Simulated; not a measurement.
# HoHgBr4: a trial structure relaxed

The task: take a trial cell of HoHgBr4 to zero force and stress.

Method: DFT PBE, scalar-relativistic, plane waves, PAW; 4f electrons in the core of a trivalent norm-conserving potential.

**1. The system as given**

Symmetry: F-43m, No. 216, cubic system. The conventional cell has a = 8.967 Å, b = 8.967 Å, c = 8.967 Å, α = 90.00°, β = 90.00°, γ = 90.00°. Around Ho (site symmetry -43m) lie 12 Br at 3.72 Å and 4 Hg at 3.88 Å. Hg (site symmetry -43m) has 12 Br at 3.72 Å and 4 Ho at 3.88 Å in its first shell of neighbours. Around Br (site symmetry 3m) lie 6 Br at 3.17 to 3.18 Å and 3 Ho at 3.72 Å and 3 Hg at 3.72 Å.

Structure file:

```xyz
6
Lattice="0.0000 4.4836 4.4836 4.4836 0.0000 4.4836 4.4836 4.4836 0.0000" Properties=species:S:1:pos:R:3 pbc="T T T"
Ho    6.7255    6.7255    6.7255
Hg    0.0000    0.0000    0.0000
Br    5.6028    5.6028    3.3645
Br    3.3645    3.3645    3.3645
Br    3.3645    5.6028    5.6028
Br    5.6028    3.3645    5.6028
```

The cell is invented: species swapped into a database cell of LaCeRu4 (F-43m, No. 216), with Hg on the La sites, Ho on the Ce sites and Br on the Ru sites. Its size is a rough estimate.

**2. Probe: one point on a coarse mesh**

Contents of input.yaml:

```yaml
crystal:
  lattice:
    - [0.0, 4.48363478, 4.48363478]
    - [4.48363478, 0.0, 4.48363478]
    - [4.48363478, 4.48363478, 0.0]
  atoms:
    - { symbol: Ho, position: [0.75, 0.75, 0.75] }
    - { symbol: Hg, position: [0.0, 0.0, 0.0] }
    - { symbol: Br, position: [0.3751928, 0.3751928, 0.8744216] }
    - { symbol: Br, position: [0.3751928, 0.3751928, 0.3751928] }
    - { symbol: Br, position: [0.8744216, 0.3751928, 0.3751928] }
    - { symbol: Br, position: [0.3751928, 0.8744216, 0.3751928] }
basis:
  ecutwfc: 690
kpoints:
  mp_grid: { grid: [4, 4, 4] }
hamiltonian:
  xc: pbe
  pseudopotentials:
    kind: paw
    paw: { Ho: "pseudopotentials/pbe/nc/lanthanide_3plus/Ho.nc.paw" }
scf:
  occupations: { method: gaussian, width: 0.1 }
  lower_state_search: "off"
output:
  forces: true
  stress: true
  eigenvalues: true
```

Launch:

```
$ dft run input.yaml --threads 1 --pin off --max-ram 2560MiB --backend cpu --events-out ev --progress --plain --runs-dir out
```

The log of the run, cut to the lines that bear on the results:

```text
[...]
SCF converged after 10 iterations
Free energy (F): -26147.926255 eV
[...]
E sigma→0 (E₀):  -26147.899289 eV
Entropy (-TS):   -0.053931 eV (-8.988 meV/atom)
Fermi energy:    6.563178 eV
[...]
--- Forces (eV/Å), atoms counted from 1 ---
  atom   1  Ho     0.00000000    -0.00000000     0.00000000
  atom   2  Hg    -0.00000000     0.00000000    -0.00000000
  atom   3  Br    -0.04736280    -0.04736280     0.04736280
  atom   4  Br     0.04736280     0.04736280     0.04736280
  atom   5  Br     0.04736280    -0.04736280    -0.04736280
  atom   6  Br    -0.04736280     0.04736280    -0.04736280
[...]
--- Stress (GPa, compression-positive) ---
       -0.984592      -0.000000       0.000000
       -0.000000      -0.984592      -0.000000
       -0.000000      -0.000000      -0.984592
  P = ⅓ Tr σ = -0.9846 GPa (-9.846 kbar)
--- Band table (eV; the first three rows and the last of 8) ---
[...]
```

Run time: 16 s. Hardware: 1 thread of Intel Xeon at 2.50GHz (Skylake/Cascade Lake), shared host; peak memory 0.53 GiB.

The probe gives pressure -1.0 GPa, largest force 0.08 eV/Å, gap on this mesh none (metal). The relaxation goes to the converged mesh at once.

(Continued in part 2 of 3.)
